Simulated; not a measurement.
# A point defect in AlGaN2: Ga on a N site, part 3 of 3

What does a Ga on a N site cost in AlGaN2, and how do its neighbours move? It is set in a cell of 36 host atoms, in the charges 0, -1, -2.

DFT PBE, scalar-relativistic, plane waves, PAW. The steps go on from the part before.

## Step 9: More of the same log: Ga on a N site (c), charge -2, atoms relaxed at the host's cell

The log, continued:

```text
relax step   6: F+E_penalty+E_count = -49197.93669882 eV  Δ(F+E_penalty+E_count) = -3.094e-7 eV  max|allowed force component| = 2.324e-2 eV/Å  Δτ_max = 0.0000 Å  (3 SCF iters, accepted)
SCF converged after 3 iterations
Free energy (F): -49197.936699 eV
Harris-Foulkes:  -49197.936699 eV  (|F-HF|=1.67e-9)
Internal energy: -49197.936699 eV  (E = F + TS)
E sigma→0 (E₀):  -49197.936699 eV
Fermi energy:    11.590657 eV
--- Per-component energies (eV) ---
  E_band       = 3.038040
  E_kinetic    = 3683.862510
  E_local      = -24556.930079  (includes V_loc(G=0)·N_el)
  E_nonlocal   = 5148.929722
  E_hartree    = 11220.297079
  E_xc         = -2110.854402
  E_vxc        = -2194.292076  (∫ρ·V_xc dr)
  E_paw        = -26291.665199  (= ΣΔE_a)
  E_vpaw       = -4519.128993  (= ΣTr[D̂ρ^β])
  E_aug_tail   = 0.000827  (compensation charges beyond the density's cutoff)
  E_ewald      = -16291.577157
  E_smearing   = -0.000000  (= −TS)
  E_closure    = 0.000000  (closes the sum)
  E_deformation_potential = -35.306428  (in the stress; not in F)
  Σ components = -49197.936699   (vs F -49197.936699, Δ=0.00e0)
--- Forces (eV/Å), atoms counted from 1 ---
  atom   1  Al    -0.00000000    -0.01253202     0.00391029
  atom   2  Al    -0.00350556    -0.00202393    -0.00757011
  atom   3  Al     0.01162488     0.00671163     0.00520222
  atom   4  Al    -0.01162488     0.00671163     0.00520222
  atom   5  Al     0.00350556    -0.00202393    -0.00757011
  atom   6  Al    -0.01085305     0.00626601     0.00391029
  atom   7  Al     0.00000000     0.00404787    -0.00757011
  atom   8  Al    -0.00000000    -0.01342325     0.00520222
  atom   9  Al     0.01085305     0.00626601     0.00391029
  atom  10  Ga     0.00000000    -0.00000000    -0.01439267
  atom  11  Ga     0.00482612     0.00001630    -0.00111118
  atom  12  Ga    -0.00239895    -0.00418770    -0.00111118
  atom  13  Ga     0.00239895    -0.00418770    -0.00111118
  atom  14  Ga    -0.00482612     0.00001630    -0.00111118
  atom  15  Ga     0.00242718     0.00417140    -0.00111118
  atom  16  Ga     0.00000000    -0.00000000     0.02323544
  atom  17  Ga     0.00000000    -0.00000000    -0.00265089
  atom  18  Ga    -0.00242718     0.00417140    -0.00111118
  atom  19  Ga     0.00000000    -0.00000000     0.00250720
  atom  20  N      0.00048852    -0.01574395     0.00015033
  atom  21  N     -0.01387892     0.00744890     0.00015033
  atom  22  N      0.01387892     0.00744890     0.00015033
  atom  23  N     -0.00048852    -0.01574395     0.00015033
  atom  24  N     -0.01339040     0.00829505     0.00015033
  atom  25  N      0.00000000    -0.00000000    -0.00052793
  atom  26  N      0.00000000    -0.00000000     0.00082312
  atom  27  N      0.01339040     0.00829505     0.00015033
  atom  28  N     -0.00000000    -0.00568274    -0.00598041
  atom  29  N     -0.00641264    -0.00370234     0.00303802
  atom  30  N      0.00386207     0.00222977     0.00030164
  atom  31  N     -0.00386207     0.00222977     0.00030164
  atom  32  N      0.00641264    -0.00370234     0.00303802
  atom  33  N     -0.00492140     0.00284137    -0.00598041
  atom  34  N      0.00000000     0.00740468     0.00303802
  atom  35  N     -0.00000000    -0.00445954     0.00030164
  atom  36  N      0.00492140     0.00284137    -0.00598041
  max |Σ_I F_I| component: 6.59e-5 eV/Å
--- Charged-cell corrections in eV (Makov–Payne, q = -2.000 e, ε = [9.311, 9.311, 10.515]) ---
  F (periodic)     = -49197.936699  (uncorrected; the corrections below are reported, never added to it)
  E_corr1          = +1.144625  (monopole, q²α_M/2ε̄L, of the cell on which ε is isotropic)
  F Makov-Payne    = -49196.792074  (F + E_corr1; no measured alignment; for a localised charge, not one spread in a band: unchecked)
  no potential alignment in this run, which stands beside a crystal: run the host's input off dft write-host-input, and read the two finished runs by dft place-levels (neither reads a slab, a wire or a sheet, whose cell leaves a vacuum)
--- Band table (eV) ---
  k-point 0: bands = ["-6.9697", "-6.4151", "-6.4151", "-6.3316", "-6.2718", "-6.2718", "-6.2690", "-6.1198", "-6.1198", "-6.0036", "-5.7467", "-5.7467", "-5.6364", "-5.6323", "-5.6323", "-5.4551", "-5.2775", "-4.9372", "-4.9372", "-4.9184", "-4.9184", "-4.8704", "-4.8704", "-4.8460", "-4.8460", "-4.8176", "-4.8061", "-4.7956", "-4.7956", "-4.7800", "-4.7795", "-4.7322", "-4.7322", "-4.7048", "-4.7048", "-4.6935", "-4.6935", "-4.6768", "-4.6768", "-4.6460", "-4.6317", "-4.5691", "-4.5254", "-4.5254", "-4.4385", "-4.4385", "-4.4121", "-4.2692", "-4.2692", "-4.2049", "-4.0773", "-4.0773", "-4.0682", "-3.9022", "-3.7906", "-3.7906", "-3.6869", "-3.4162", "-3.3805", "-3.3805", "-2.9623", "-2.9623", "-2.5363", "-2.5363", "-2.4696", "-2.4426", "-2.4426", "2.0883", "2.5621", "2.7090", "2.7794", "2.8008", "2.8008", "3.0419", "3.0419", "3.1212", "3.4887", "3.5350", "3.5350", "3.6430", "3.6430", "3.9644", "3.9644", "3.9690", "4.3165", "4.3165", "4.5977", "4.9045", "4.9045", "5.4748", "5.4748", "5.7113", "6.0566", "6.1039", "6.1039", "6.2719", "6.3221", "6.3959", "6.3959", "6.4972", "6.4972", "6.8386", "6.8386", "6.8395", "6.8409", "7.0144", "7.0144", "7.1869", "7.1873", "7.1873", "7.2605", "7.4526", "7.4526", "7.4551", "7.6249", "7.6249", "7.7677", "8.2505", "8.2505", "10.1122", "10.9856", "10.9856", "12.1956", "13.1973", "13.1973", "13.3610", "13.4427", "13.4427", "13.5530", "13.7147", "13.9072", "13.9072", "14.4189", "14.4936", "14.4936", "14.8106", "14.8106", "14.9548", "15.1471", "15.1471", "15.6095", "15.8174", "16.1462", "16.1462", "16.2624", "16.6148", "16.6148", "16.7673", "16.8785", "16.8785", "17.1369", "17.4344", "17.4344", "17.6056", "17.9862", "17.9862", "18.2276", "18.2371"]
  k-point 1: bands = ["-6.8656", "-6.5573", "-6.4388", "-6.3854", "-6.2404", "-6.2365", "-6.2134", "-6.1347", "-6.1310", "-5.9629", "-5.8691", "-5.7710", "-5.6578", "-5.5800", "-5.5509", "-5.4772", "-5.2701", "-4.9331", "-4.9329", "-4.9094", "-4.9083", "-4.8708", "-4.8689", "-4.8555", "-4.8514", "-4.8254", "-4.8161", "-4.8113", "-4.7925", "-4.7869", "-4.7743", "-4.7452", "-4.7437", "-4.7350", "-4.7331", "-4.7056", "-4.6943", "-4.6917", "-4.6747", "-4.6733", "-4.6525", "-4.6417", "-4.5761", "-4.5561", "-4.4509", "-4.3570", "-4.2895", "-4.2291", "-4.1551", "-4.1193", "-4.0955", "-4.0763", "-4.0530", "-4.0249", "-3.7466", "-3.7164", "-3.6663", "-3.3518", "-3.3119", "-3.2114", "-3.1303", "-3.1198", "-2.5356", "-2.5351", "-2.4698", "-2.4435", "-2.4421", "1.9306", "2.2123", "2.3028", "2.3885", "2.5377", "2.6814", "2.9376", "3.0052", "3.1771", "3.3042", "3.4733", "3.6651", "4.0373", "4.0680", "4.2231", "4.4907", "4.7684", "4.8132", "5.0320", "5.1178", "5.2307", "5.2576", "5.2712", "5.4478", "5.5680", "5.6340", "5.7942", "5.9375", "5.9705", "6.1354", "6.2830", "6.3097", "6.4545", "6.4931", "6.5717", "6.6898", "6.7526", "6.8556", "6.8707", "6.9234", "7.0169", "7.0580", "7.1489", "7.2374", "7.2718", "7.3274", "7.4558", "7.5790", "7.6556", "7.7956", "7.9387", "8.0582", "10.3103", "10.4916", "10.8610", "12.4498", "12.9084", "13.3123", "13.4858", "13.7414", "13.8173", "13.8568", "14.1418", "14.2317", "14.3046", "14.4206", "14.6631", "14.8928", "15.0374", "15.0865", "15.3755", "15.4057", "15.5555", "15.7509", "15.8175", "15.9561", "16.1523", "16.1977", "16.2469", "16.4459", "16.7653", "16.7858", "16.9721", "17.0672", "17.2576", "17.4053", "17.5069", "17.6104", "17.7644", "17.8860", "18.0465"]
--- Relaxed structure (6 steps of the walk, 6 accepted, 0 SCFs on fresh bases) ---
  F+E_penalty+E_count = -49197.93669882 eV   max|allowed force component| = 2.324e-2 eV/Å
  atoms:
    - { symbol: Al, position: [-0.013647350569109366, 0.0002778359151376355, 0.0002778359151376355] }
    - { symbol: Al, position: [0.6870910731432567, 0.3537577398099233, -0.017253664407451463] }
    - { symbol: Al, position: [-0.00028251605323265094, 0.666384150613434, 0.337323671632593] }
    - { symbol: Al, position: [-0.00028251605323270645, 0.3373236716325931, 0.666384150613434] }
    - { symbol: Al, position: [0.6870910731432568, -0.017253664407451574, 0.3537577398099233] }
    - { symbol: Al, position: [0.333611169248471, 0.6530193160975575, 0.0002778359151376919] }
    - { symbol: Al, position: [0.3160796689258818, 0.35375773980992337, 0.35375773980992337] }
    - { symbol: Al, position: [0.6706570049659263, 0.6663841506134339, 0.6663841506134339] }
    - { symbol: Al, position: [0.333611169248471, 0.0002778359151376919, 0.6530193160975575] }
    - { symbol: Ga, position: [0.37066831640196, 0.037334983068626704, 0.037334983068626704] }
    - { symbol: Ga, position: [0.06378286325328388, 0.3867590361573301, 0.06123260212392767] }
    - { symbol: Ga, position: [0.39456593545726093, 0.7304495299199505, 0.3867590361573299] }
    - { symbol: Ga, position: [0.39456593545726093, 0.3867590361573299, 0.7304495299199505] }
    - { symbol: Ga, position: [0.0637828632532839, 0.061232602123927726, 0.3867590361573301] }
    - { symbol: Ga, position: [0.7200923694906634, 0.7304495299199506, 0.06123260212392767] }
    - { symbol: Ga, position: [0.7124129236131509, 0.3790795902798175, 0.3790795902798176] }
    - { symbol: Ga, position: [0.058121479760979144, 0.724788146427646, 0.724788146427646] }
    - { symbol: Ga, position: [0.7200923694906634, 0.06123260212392756, 0.7304495299199505] }
    - { symbol: Ga, position: [0.5120110525219016, 0.17867771918856823, 0.17867771918856823] }
    - { symbol: N, position: [0.17416794329867685, 0.5262452759566606, 0.1897883711105271] }
    - { symbol: N, position: [0.5231217044438605, 0.8408346099653438, 0.5262452759566607] }
    - { symbol: N, position: [0.5231217044438605, 0.5262452759566606, 0.8408346099653439] }
    - { symbol: N, position: [0.17416794329867683, 0.1897883711105271, 0.5262452759566606] }
    - { symbol: N, position: [0.8595786092899941, 0.840834609965344, 0.18978837111052727] }
    - { symbol: N, position: [0.8520573778306852, 0.518724044497352, 0.518724044497352] }
    - { symbol: N, position: [0.18533304441812393, 0.8519997110847908, 0.8519997110847908] }
    - { symbol: N, position: [0.859578609289994, 0.18978837111052715, 0.8408346099653439] }
    - { symbol: N, position: [0.10276533609831216, 0.12105623313865115, 0.12105623313865116] }
    - { symbol: N, position: [0.802771984740998, 0.4694386514076646, 0.12027629756896469] }
    - { symbol: N, position: [0.12647377483267336, 0.7931404414993402, 0.45866919669410827] }
    - { symbol: N, position: [0.1264737748326734, 0.4586691966941082, 0.7931404414993402] }
    - { symbol: N, position: [0.802771984740998, 0.12027629756896469, 0.4694386514076648] }
    - { symbol: N, position: [0.45438956647198453, 0.7694320027649788, 0.12105623313865116] }
    - { symbol: N, position: [0.45360963090229806, 0.46943865140766466, 0.4694386514076647] }
    - { symbol: N, position: [0.7920025300274417, 0.7931404414993402, 0.7931404414993403] }
    - { symbol: N, position: [0.45438956647198453, 0.12105623313865116, 0.7694320027649788] }
```

It took 42 s on 4 threads of an Arm CPU, shared host; peak memory 0.93 GiB.

Relaxation path:

| step | energy from step 1 (eV/cell) | largest force component (eV/Å) |
| --- | --- | --- |
| 1 | 0.0000 | 1.1401 |
| 2 | -0.1765 | 0.2605 |
| 3 | -0.1936 | 0.1240 |
| 4 | -0.1966 | 0.0585 |
| 5 | -0.1974 | 0.0231 |
| 6 | -0.1974 | 0.0232 |

Step 1 is the start. Step 6 solves the same geometry again.

The atom that moved most is Ga16, by 0.08 Å.

## Step 10: Energies of the defect

| charge | E(defect cell) - E(host) (eV) | image and alignment correction (eV) | over the neutral state, Fermi level at the valence top (eV) | formation energy (eV) | moment over the host's (μB) | largest move (Å) | neighbours |
| --- | --- | --- | --- | --- | --- | --- | --- |
| 0 | -3390.284 | 0.000 | 0.000 | 8.72 | 0.00 | 0.39 | 1 Ga at 2.21 Å, 3 Al at 2.29 Å |
| -1 | -3379.687 | -0.050 | 2.340 | 11.06 | 1.00 | 0.35 | 1 Ga at 2.19 Å, 3 Al at 2.23 Å |
| -2 | -3368.734 | 0.337 | 5.472 | 14.19 | 0.00 | 0.31 | 1 Ga at 2.18 Å, 3 Al at 2.19 Å |

Atoms are taken from and returned to the elements' standard states: N -384.013 eV, Ga -3783.020 eV an atom at this level. Charged cells are corrected for image charges with the static dielectric tensor and aligned with the host's potential at far atoms (dft place-levels); the valence top of the host lies at 8.209 eV on the runs' scale, and no band-filling term is added.

```csv
Fermi level (eV),charge 0,charge -1,charge -2
0.00,8.72,11.06,14.19
0.67,8.72,10.39,12.85
1.34,8.72,9.72,11.51
2.02,8.72,9.05,10.16
2.69,8.72,8.37,8.82
```

## Step 11: What came out

The summary covers parts 1 to 3.

```
                                                  quantity                           value
                                 formation energy, neutral                         8.72 eV
nearest atoms after relaxation, one image of each, neutral  1 Ga at 2.21 Å, 3 Al at 2.29 Å
                        level (0/-1) above the valence top                         2.34 eV
                       level (-1/-2) above the valence top       3.13 eV (outside the gap)
```

**Reading.** The neutral defect costs 8.72 eV against the elements. Spin polarisation was off in the neutral run, so a moment could not show there. Among the charges computed the stable one is 0 at the valence top, changing to -1 at 2.34 eV, in a gap of 2.69 eV. In charge -2 the extra carrier would gain by moving to a band edge of the host at this level and cell size; a small cell and a semilocal functional both favour that, so a real bound level isn't ruled out. The alignment term, up to 0.81 eV here, is marked as doubtful by the program in a cell of this size. Levels are placed in the host's Kohn-Sham gap, which is usually too small at this level and squeezes them. A cell of 36 sites leaves finite-size errors of tenths of an eV, or more where the defect fills or empties host bands. A distortion of lower symmetry was not tried. Where the defect's electrons or holes spill into a band, band filling in so small a cell adds more. Some metallic runs here have no spin polarisation while others do, so their energies compare only roughly.
